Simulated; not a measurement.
**BeSeS3: a trial structure relaxed**

Aim: relax a trial structure of BeSeS3 and see where it ends.

Computed with an electronic-structure code (DFT PBE, scalar-relativistic, plane waves, PAW, unless a step's input says otherwise).

2 further runs of the same task are left out: 1 that didn't finish, 1 set aside as unsound or not needed.

## Step 1: Starting point

It takes space group Pm-3m (No. 221, cubic). Conventional cell: a = 4.927 Å, b = 4.927 Å, c = 4.927 Å, α = 90.00°, β = 90.00°, γ = 90.00°. Be (site symmetry m-3m) is surrounded by 12 S at 3.48 Å. Around Se (site symmetry m-3m) lie 6 S at 2.46 Å. S (site symmetry 4/mmm) has 2 Se at 2.46 Å and 4 Be at 3.48 Å and 8 S at 3.48 Å as nearest neighbours.

Structure file:

```xyz
5
Lattice="4.9267 0.0000 0.0000 0.0000 4.9267 0.0000 0.0000 0.0000 4.9267" Properties=species:S:1:pos:R:3 pbc="T T T"
Be    2.4634    2.4634    2.4634
Se    0.0000    0.0000    0.0000
S     0.0000    0.0000    2.4634
S     0.0000    2.4634    0.0000
S     2.4634    0.0000    0.0000
```

Recipe of the guess: species swapped into a database cell of CsPbI3 (Pm-3m, No. 221), with Be on the Cs sites, Se on the Pb sites and S on the I sites. Lengths come from tabulated atomic sizes and are only a guess.

## Step 2: Probe: one point on a coarse mesh

File input.yaml:

```yaml
crystal:
  lattice:
    - [4.92673926, 0.0, 0.0]
    - [0.0, 4.92673926, 0.0]
    - [0.0, 0.0, 4.92673926]
  atoms:
    - { symbol: Be, position: [0.5, 0.5, 0.5] }
    - { symbol: Se, position: [0.0, 0.0, 0.0] }
    - { symbol: S, position: [0.0, 0.0, 0.5] }
    - { symbol: S, position: [0.0, 0.5, 0.0] }
    - { symbol: S, position: [0.5, 0.0, 0.0] }
basis:
  ecutwfc: 420
kpoints:
  mp_grid: { grid: [4, 4, 4] }
hamiltonian:
  xc: pbe
scf:
  occupations: { method: gaussian, width: 0.1 }
  lower_state_search: "off"
output:
  forces: true
  stress: true
  eigenvalues: true
```

Launch:

```sh
$ dft run input.yaml --threads 1 --pin off --max-ram 2560MiB --backend cpu --events-out ev --progress --plain --runs-dir out
```

Standard output, shortened:

```text
[...]
SCF converged after 8 iterations
Free energy (F): -8262.347259 eV
[...]
E sigma→0 (E₀):  -8262.329583 eV
Entropy (-TS):   -0.035352 eV (-7.070 meV/atom)
Fermi energy:    3.794320 eV
[...]
--- Forces (eV/Å), atoms counted from 1 ---
  atom   1  Be     0.00000000     0.00000000     0.00000000
  atom   2  Se     0.00000000     0.00000000     0.00000000
  atom   3  S      0.00000000     0.00000000     0.00000000
  atom   4  S      0.00000000    -0.00000000     0.00000000
  atom   5  S      0.00000000    -0.00000000     0.00000000
[...]
--- Stress (GPa, compression-positive) ---
       -4.261079       0.000000      -0.000000
        0.000000      -4.261079       0.000000
       -0.000000       0.000000      -4.261079
  P = ⅓ Tr σ = -4.2611 GPa (-42.611 kbar)
--- Band table (eV; the first three rows and the last of 10) ---
  k-point 0: bands = ["-44.9008", "-44.9008", "-44.8984", "-44.8984", "-44.8984", "-11.7221", "-7.3227", "-7.3227", "-5.1077", "-2.4020", "-2.4020", "-2.4020", "2.9246", "2.9246", "2.9246", "3.0313", "3.1857", "3.1857", "3.1857", "8.1107", "8.1107", "8.1107", "9.5610"]
[...]
```

It took 1.2 s on 1 thread of Intel Xeon 6975P-C (Granite Rapids), shared host; peak memory 0.38 GiB.

Read-out: pressure -4.3 GPa, largest force 0.00 eV/Å, gap on this mesh none (metal). A guess like this is first relaxed loosely on the coarse mesh.

## Step 3: Rough relaxation on the coarse mesh

input.yaml, as its differences from that of step 2:

```diff
@@ -24 +24,6 @@
   eigenvalues: true
+relax:
+  adjacent_minimum: "off"
+  f_tol: 0.04
+  max_steps: 70
+  cell: { stress_tol: 0.4 }
```

Launch:

```sh
$ dft run input.yaml --threads 1 --pin off --max-ram 2560MiB --backend cpu --events-out ev --progress --plain --runs-dir out
```

Standard output:

```text
Warning: RAYON_NUM_THREADS=1 ignored (pool sized by the plan → 1); use --threads N
Engine: dft, x86_64-unknown-linux-gnu
Pseudopotentials: kind: paw
Pseudopotential: Be, paw, valence charge 2, recommended cutoff 420 eV (normal), Be.paw
Pseudopotential: Se, paw, valence charge 16, recommended cutoff 420 eV (normal), Se.paw
Pseudopotential: S, paw, valence charge 6, recommended cutoff 420 eV (normal), S.paw
Functional definition: PBE
  parameter kappa = 0.804
  parameter beta = 0.06672455060314922
  exchange = pbe_x(kappa = kappa, mu = beta*pi^2/3)
  correlation = pbe_c(beta = beta)
Crystal: 5 atoms, lattice volume = 119.586 Å³
Basis set: ecut = 420 eV, 2325 PW (Γ), exchange–correlation on 72×72×72 points (8 copies of the dense FFT grid, shifted against one another)
Bands: 23, of which v1, the nominal top of the filled ones, is band 18 counted from 1 (17 counted from 0)
Symmetry: 48 space group operations
Space group: Pm-3m (ITA 221), of the structure as read, at distance tolerance 4.9e-5 Å
k-points: 10 of 64
Non-local potential: Be, projectors of the file, l = 0: 2, l = 1: 2, l = 2: 1
Non-local potential: Se, projectors of the file, l = 0: 2, l = 1: 2, l = 2: 3, l = 3: 1
Non-local potential: S, projectors of the file, l = 0: 2, l = 1: 2, l = 2: 2
PAW form: soft (Blöchl's): semilocal exchange-correlation on the pseudo side does not see the compensation charge
PAW one-centre angular grid: Be, 110 points (default); XC on 64 Gauss nodes
PAW one-centre angular grid: Se, 590 points (default); XC on 64 Gauss nodes
PAW one-centre angular grid: S, 110 points (default); XC on 64 Gauss nodes
Initial density: superposition of atomic densities (neutral atoms: chi_scale 0, normalization atom), corrected by the library's trained network
Initial wavefunctions: pseudopotential atomic-orbital guess
Functional: x = pbe(κ = 0.804, μ = 0.2195149727645171), c = pbe(β = 0.06672455060314922)
SCF iter   1: F=—  HF=-8262.459708 eV  |F-HF|=—  |Δ(HF+E_count)|=         —  Δρ=1.45e-2  dr2=5.19e-1  ethr=1.77e-3  ⟨swp⟩=7.0  Hψ=1124  notcnv=0
preconditioner: auto → Kerker (q_TF=auto, 2.234 Å⁻¹)  [metal: Δε(μ)=0.056 eV  Ē_g=7.790 eV  σ=0.100 eV  W_gap=0.31  n_scr=26 (ndim 8)  ℏωp=17.3 eV  f_vac=0.000  D(μ)=7.82/eV (n_scr^D=80)]
SCF iter   2: F=—  HF=-8262.377206 eV  |F-HF|=—  |Δ(HF+E_count)|=   8.25e-2  Δρ=6.82e-3  dr2=1.40e-1  ethr=1.44e-3  ⟨swp⟩=1.2  Hψ=312  notcnv=0
SCF iter   3: F=—  HF=-8262.348872 eV  |F-HF|=—  |Δ(HF+E_count)|=   2.83e-2  Δρ=1.37e-3  dr2=6.78e-3  ethr=3.90e-4  ⟨swp⟩=2.5  Hψ=389  notcnv=0  defer=2
SCF iter   4: F=—  HF=-8262.347068 eV  |F-HF|=—  |Δ(HF+E_count)|=   1.80e-3  Δρ=7.35e-4  dr2=9.13e-4  ethr=1.88e-5  ⟨swp⟩=2.0  Hψ=371  notcnv=0  defer=2
SCF iter   5: F=—  HF=-8262.346986 eV  |F-HF|=—  |Δ(HF+E_count)|=   8.23e-5  Δρ=1.26e-4  dr2=2.42e-5  ethr=2.54e-6  ⟨swp⟩=1.8  Hψ=239  notcnv=0  defer=2
SCF iter   6: F=—  HF=-8262.347257 eV  |F-HF|=—  |Δ(HF+E_count)|=   2.71e-4  Δρ=3.68e-5  dr2=2.41e-6  ethr=6.72e-8  ⟨swp⟩=2.8  Hψ=370  notcnv=0  defer=3
SCF iter   7: F=—  HF=-8262.347259 eV  |F-HF|=—  |Δ(HF+E_count)|=   1.54e-6  Δρ=1.08e-5  dr2=2.12e-7  ethr=6.69e-9  ⟨swp⟩=2.3  Hψ=332  notcnv=0  defer=3
SCF iter   8: F=-8262.347259 eV  HF=-8262.347259 eV  |F-HF|=4.59e-9  |Δ(HF+E_count)|=   2.18e-7  Δρ=2.98e-6  dr2=1.21e-8  ethr=2.78e-10  ⟨swp⟩=6.6  Hψ=895  notcnv=0
SCF 1 converged in 8 iterations: F = -8262.347259 eV  dr2 = 1.21e-8
relax step   1: F+E_penalty+E_count = -8262.34725887 eV  Δ(F+E_penalty+E_count) = +0.000e0 eV  max|allowed force component| = 1.085e-30 eV/Å  Δτ_max = 0.0000 Å  P = -4.261 GPa  Ω = 119.586 Å³  (8 SCF iters, dr2 threshold 1.00e-7 eV, accepted)
Crystal: 5 atoms, lattice volume = 110.290 Å³
Basis set: ecut = 420 eV, 2109 PW (Γ), exchange–correlation on 72×72×72 points (8 copies of the dense FFT grid, shifted against one another)
Initial density: handed on by an earlier stage of this run
Initial wavefunctions: those handed on with the density
iter 1 solved again at ethr=5.00e-5 eV; its pass at ethr=3.10e-3 eV (dr2=1.80e-2 eV) is discarded
SCF iter   1: F=—  HF=-8262.509691 eV  |F-HF|=—  |Δ(HF+E_count)|=         —  Δρ=3.07e-3  dr2=1.74e-2  ethr=5.00e-5  ⟨swp⟩=1.0  Hψ=1298  notcnv=0
preconditioner: auto → Kerker (q_TF=auto, 2.264 Å⁻¹)  [metal: Δε(μ)=0.050 eV  Ē_g=8.140 eV  σ=0.100 eV  W_gap=0.27  n_scr=18 (ndim 8)  ℏωp=18.0 eV  f_vac=0.000  D(μ)=6.47/eV (n_scr^D=80)]
SCF iter   2: F=—  HF=-8262.507968 eV  |F-HF|=—  |Δ(HF+E_count)|=   1.72e-3  Δρ=1.86e-3  dr2=6.45e-3  ethr=4.84e-5  ⟨swp⟩=1.0  Hψ=230  notcnv=0
SCF iter   3: F=—  HF=-8262.507259 eV  |F-HF|=—  |Δ(HF+E_count)|=   7.09e-4  Δρ=2.33e-4  dr2=7.16e-5  ethr=1.79e-5  ⟨swp⟩=2.2  Hψ=288  notcnv=0
SCF iter   4: F=—  HF=-8262.507438 eV  |F-HF|=—  |Δ(HF+E_count)|=   1.79e-4  Δρ=1.10e-4  dr2=1.68e-5  ethr=1.99e-7  ⟨swp⟩=2.2  Hψ=396  notcnv=0
SCF iter   5: F=—  HF=-8262.507443 eV  |F-HF|=—  |Δ(HF+E_count)|=   5.22e-6  Δρ=3.00e-5  dr2=1.41e-6  ethr=4.67e-8  ⟨swp⟩=2.6  Hψ=391  notcnv=0
SCF iter   6: F=-8262.507443 eV  HF=-8262.507443 eV  |F-HF|=7.03e-8  |Δ(HF+E_count)|=   2.18e-7  Δρ=7.61e-6  dr2=8.03e-8  ethr=1.39e-9  ⟨swp⟩=5.4  Hψ=960  notcnv=0
SCF 2 converged in 6 iterations: F = -8262.507443 eV  dr2 = 8.03e-8
relax step   2: F+E_penalty+E_count = -8262.50744317 eV  Δ(F+E_penalty+E_count) = -1.602e-1 eV  max|allowed force component| = 1.170e-30 eV/Å  Δτ_max = 0.0000 Å  P = -0.959 GPa  Ω = 110.290 Å³  energy of the carried Pulay correction = +3.367e-4 eV  (6 SCF iters, dr2 threshold 5.00e-7 eV, accepted)
Crystal: 5 atoms, lattice volume = 107.856 Å³
Basis set: ecut = 420 eV, 2103 PW (Γ), exchange–correlation on 72×72×72 points (8 copies of the dense FFT grid, shifted against one another)
iter 1 solved again at ethr=3.66e-6 eV; its pass at ethr=3.10e-3 eV (dr2=1.32e-3 eV) is discarded
SCF iter   1: F=—  HF=-8262.513447 eV  |F-HF|=—  |Δ(HF+E_count)|=         —  Δρ=8.70e-4  dr2=1.26e-3  ethr=3.66e-6  ⟨swp⟩=1.2  Hψ=1295  notcnv=0
preconditioner: auto → Kerker (q_TF=auto, 2.272 Å⁻¹)  [metal: Δε(μ)=0.043 eV  Ē_g=8.239 eV  σ=0.100 eV  W_gap=0.24  n_scr=18 (ndim 8)  ℏωp=18.2 eV  f_vac=0.000  D(μ)=6.26/eV (n_scr^D=80)]
SCF iter   2: F=—  HF=-8262.513321 eV  |F-HF|=—  |Δ(HF+E_count)|=   1.26e-4  Δρ=5.30e-4  dr2=4.67e-4  ethr=3.51e-6  ⟨swp⟩=1.0  Hψ=230  notcnv=0
SCF iter   3: F=—  HF=-8262.513413 eV  |F-HF|=—  |Δ(HF+E_count)|=   9.23e-5  Δρ=6.69e-5  dr2=5.61e-6  ethr=1.30e-6  ⟨swp⟩=2.8  Hψ=364  notcnv=0
SCF iter   4: F=—  HF=-8262.513413 eV  |F-HF|=—  |Δ(HF+E_count)|=   3.67e-7  Δρ=3.30e-5  dr2=1.35e-6  ethr=1.56e-8  ⟨swp⟩=2.3  Hψ=390  notcnv=0
iter 5 did not close the SCF: its close was put off for the readings that it lacked (scf_convergence_deferred on its scf_iter line)
SCF iter   5: F=-8262.513413 eV  HF=-8262.513413 eV  |F-HF|=5.37e-9  |Δ(HF+E_count)|=   5.99e-7  Δρ=7.38e-6  dr2=8.50e-8  ethr=3.76e-9  ⟨swp⟩=2.7  Hψ=402  notcnv=0
SCF iter   6: F=-8262.513413 eV  HF=-8262.513413 eV  |F-HF|=3.62e-9  |Δ(HF+E_count)|=   8.66e-9  Δρ=1.92e-6  dr2=5.48e-9  ethr=2.36e-10  ⟨swp⟩=2.8  Hψ=829  notcnv=0
SCF 3 converged in 6 iterations: F = -8262.513413 eV  dr2 = 5.48e-9
relax step   3: F+E_penalty+E_count = -8262.51341318 eV  Δ(F+E_penalty+E_count) = -5.970e-3 eV  max|allowed force component| = 6.738e-31 eV/Å  Δτ_max = 0.0000 Å  P = +0.209 GPa  Ω = 107.856 Å³  energy of the carried Pulay correction = +4.294e-4 eV  (6 SCF iters, dr2 threshold 5.00e-7 eV, accepted)
Basis set: ecut = 420 eV, 2103 PW (Γ), exchange–correlation on 64×64×64 points (8 copies of the dense FFT grid, shifted against one another)
Initial wavefunctions: pseudopotential atomic-orbital guess (no wavefunctions were taken with the density)
iter 1 solved again at ethr=2.66e-7 eV; its pass at ethr=3.10e-3 eV (dr2=9.58e-5 eV) is discarded
SCF iter   1: F=—  HF=-8262.512677 eV  |F-HF|=—  |Δ(HF+E_count)|=         —  Δρ=2.79e-5  dr2=1.19e-7  ethr=2.66e-7  ⟨swp⟩=3.0  Hψ=1665  notcnv=0
preconditioner: auto → Kerker (q_TF=auto, 2.272 Å⁻¹)  [metal: Δε(μ)=0.038 eV  Ē_g=8.234 eV  σ=0.100 eV  W_gap=0.21  n_scr=18 (ndim 8)  ℏωp=18.2 eV  f_vac=0.000  D(μ)=6.22/eV (n_scr^D=56)]
SCF iter   2: F=—  HF=-8262.512972 eV  |F-HF|=—  |Δ(HF+E_count)|=   2.95e-4  Δρ=1.59e-5  dr2=6.01e-8  ethr=3.29e-10  ⟨swp⟩=2.1  Hψ=414  notcnv=0
SCF iter   3: F=—  HF=-8262.512972 eV  |F-HF|=—  |Δ(HF+E_count)|=   2.27e-7  Δρ=6.10e-6  dr2=1.13e-8  ethr=1.67e-10  ⟨swp⟩=2.8  Hψ=396  notcnv=0
iter 4 did not close the SCF: its close was put off for the readings that it lacked (scf_convergence_deferred on its scf_iter line)
SCF iter   4: F=-8262.512972 eV  HF=-8262.512972 eV  |F-HF|=2.73e-11  |Δ(HF+E_count)|=   3.12e-8  Δρ=7.92e-7  dr2=6.64e-10  ethr=3.15e-11  ⟨swp⟩=2.4  Hψ=384  notcnv=0
iter 5 did not close the SCF: its close was put off for the readings that it lacked (scf_convergence_deferred on its scf_iter line)
SCF iter   5: F=-8262.512972 eV  HF=-8262.512972 eV  |F-HF|=2.73e-11  |Δ(HF+E_count)|=  1.91e-10  Δρ=1.61e-7  dr2=4.34e-11  ethr=1.84e-12  ⟨swp⟩=3.0  Hψ=436  notcnv=0
SCF iter   6: F=-8262.512972 eV  HF=-8262.512972 eV  |F-HF|=1.82e-12  |Δ(HF+E_count)|=  3.64e-11  Δρ=3.84e-8  dr2=2.77e-12  ethr=1.00e-12  ⟨swp⟩=2.0  Hψ=615  notcnv=0
SCF 4 converged in 6 iterations: F = -8262.512972 eV  dr2 = 2.77e-12
relax step   4: F+E_penalty+E_count = -8262.51297192 eV  Δ(F+E_penalty+E_count) = +4.413e-4 eV  max|allowed force component| = 3.205e-31 eV/Å  Δτ_max = 0.0000 Å  P = +0.210 GPa  Ω = 107.856 Å³  stress off target by 2.10e-1 GPa  SCF on the basis re-selected at this cell (its energy is not comparable with the rows above)  (6 SCF iters)
basis re-selected at this cell: Δ(F+E_penalty+E_count) = +4.413e-4 eV, ΔP = +0.001 GPa vs the last step (what re-selecting the basis moved, of the pressure what is left beyond the Pulay correction that the steps carried, after the strain that the cell walked since its last selection, with what the two solves' SCF thresholds leave and, on support functions, any second-order correction that the steps lacked; it is no measure of the basis error at this ecutwfc). The dense FFT grid was sized anew with the basis: this SCF ran on 32×32×32 points, the steps before it on 36×36×36, so part of this shift can come from that change (see relax.cell in the input reference). This SCF's stress stands 2.10e-1 GPa from its target on what of the cell is left free (relax.cell.stress_tol is 4.00e-1 GPa) and its largest allowed force component is 3.20e-31 eV/Å (relax.f_tol is 4.00e-2 eV/Å): within both
SCF converged after 6 iterations
Free energy (F): -8262.512972 eV
Harris-Foulkes:  -8262.512972 eV  (|F-HF|=1.82e-12)
Internal energy: -8262.481855 eV  (E = F + TS)
E sigma→0 (E₀):  -8262.497413 eV
Entropy (-TS):   -0.031117 eV (-6.223 meV/atom)
Fermi energy:    4.913569 eV
--- Per-component energies (eV) ---
  E_band       = -456.509844
  E_kinetic    = 444.449842
  E_local      = -3834.630279  (includes V_loc(G=0)·N_el)
  E_nonlocal   = -500.013732
  E_hartree    = 1803.783758
  E_xc         = -408.204116
  E_vxc        = -372.178604  (∫ρ·V_xc dr)
  E_paw        = -3773.624552  (= ΣΔE_a)
  E_vpaw       = 198.295974  (= ΣTr[D̂ρ^β])
  E_aug_tail   = -0.000566  (compensation charges beyond the density's cutoff)
  E_ewald      = -1994.242209
  E_smearing   = -0.031117  (= −TS)
  E_closure    = -0.000000  (closes the sum)
  Σ components = -8262.512972   (vs F -8262.512972, Δ=0.00e0)
--- Forces (eV/Å), atoms counted from 1 ---
  atom   1  Be     0.00000000     0.00000000    -0.00000000
  atom   2  Se    -0.00000000     0.00000000    -0.00000000
  atom   3  S      0.00000000     0.00000000     0.00000000
  atom   4  S     -0.00000000     0.00000000    -0.00000000
  atom   5  S      0.00000000     0.00000000    -0.00000000
  max |Σ_I F_I| component: 3.10e-31 eV/Å
--- Stress (GPa, compression-positive) ---
        0.210251      -0.000000      -0.000000
       -0.000000       0.210251      -0.000000
       -0.000000      -0.000000       0.210251
  P = ⅓ Tr σ = 0.2103 GPa (2.103 kbar)
--- Band table (eV; the first three rows and the last of 10) ---
  k-point 0: bands = ["-43.9125", "-43.9125", "-43.9067", "-43.9067", "-43.9067", "-11.3914", "-6.3648", "-6.3648", "-3.7446", "-1.9951", "-1.9951", "-1.9951", "3.8842", "3.8842", "3.8842", "4.1919", "4.1919", "4.1919", "4.2408", "9.4894", "9.4894", "9.4894", "10.3330"]
  k-point 1: bands = ["-43.9125", "-43.9124", "-43.9067", "-43.9067", "-43.9067", "-11.2119", "-7.0010", "-6.3497", "-4.3703", "-1.9006", "-1.9006", "0.1144", "2.7975", "3.4989", "3.4989", "3.9321", "4.1342", "4.1342", "5.6676", "8.1271", "9.0772", "9.0772", "9.5067"]
  k-point 2: bands = ["-43.9125", "-43.9124", "-43.9067", "-43.9067", "-43.9067", "-10.9916", "-7.6371", "-6.3345", "-4.5238", "-1.7974", "-1.7974", "1.7740", "3.0672", "3.0672", "3.7010", "4.1685", "4.1988", "4.1988", "4.2428", "7.3452", "7.7208", "8.7624", "8.7624"]
  k-point 9: bands = ["-43.9123", "-43.9123", "-43.9067", "-43.9067", "-43.9067", "-9.8841", "-7.5122", "-7.5122", "-7.5122", "1.2571", "1.2571", "1.2571", "3.3978", "3.3978", "3.9119", "4.3206", "4.3206", "4.3206", "5.5183", "5.5183", "5.5183", "6.4809", "9.5868"]
--- Relaxed structure (3 steps of the walk, 3 accepted, 1 SCFs on fresh bases) ---
  F+E_penalty+E_count = -8262.51297192 eV   max|allowed force component| = 3.205e-31 eV/Å   (the final SCF, on the basis selected at the relaxed cell)
  cell:  # Å, volume = 107.8562 Å³
    - [4.7600882407060245, 2.0222264416065976e-33, -1.0271626370065257e-33]
    - [-3.209883240645393e-35, 4.7600882407060245, 1.925929944387236e-34]
    - [0.0, 1.925929944387236e-34, 4.7600882407060245]
  atoms:
    - { symbol: Be, position: [0.5, 0.5, 0.5] }
    - { symbol: Se, position: [-1.4659264292761926e-36, 1.547366786468867e-36, -8.144035718289749e-38] }
    - { symbol: S, position: [1.1808851791492726e-36, -8.144035718278719e-38, 0.5] }
    - { symbol: S, position: [-4.479219645066398e-37, 0.5, 1.2216053577397631e-37] }
    - { symbol: S, position: [0.5, 2.7689721442140106e-36, -2.850412501397939e-37] }
```

It took 4.8 s on 1 thread of Intel Xeon 6975P-C (Granite Rapids), shared host; peak memory 0.4 GiB.

Relaxation path:

| step | E - E(step 1) (eV/cell) | largest force component (eV/Å) | pressure (GPa) | volume (Å³) |
| --- | --- | --- | --- | --- |
| 1 | 0.0000 | 0.0000 | -4.26 | 119.59 |
| 2 | -0.1602 | 0.0000 | -0.96 | 110.29 |
| 3 | -0.1662 | 0.0000 | 0.21 | 107.86 |
| 4 | -0.1657 | 0.0000 | 0.21 | 107.86 |

Step 1 is the start. Step 4 repeats the geometry before it on a plane-wave basis chosen anew for that cell, so its energy need not be comparable with the rows above.

|  | before | after | change |
| --- | --- | --- | --- |
| a (Å) | 4.927 | 4.760 | -3.4 % |
| b (Å) | 4.927 | 4.760 | -3.4 % |
| c (Å) | 4.927 | 4.760 | -3.4 % |
| volume (Å³/atom) | 23.92 | 21.57 | -9.8 % |
| shortest distance (Å) | 2.463 | 2.380 | -3.4 % |
| space group (0.01 Å) | Pm-3m | Pm-3m | same |

The run keeps the 48 symmetry operations of the start, so it could not have lowered the symmetry.

(Part 1 of 4 ends here.)
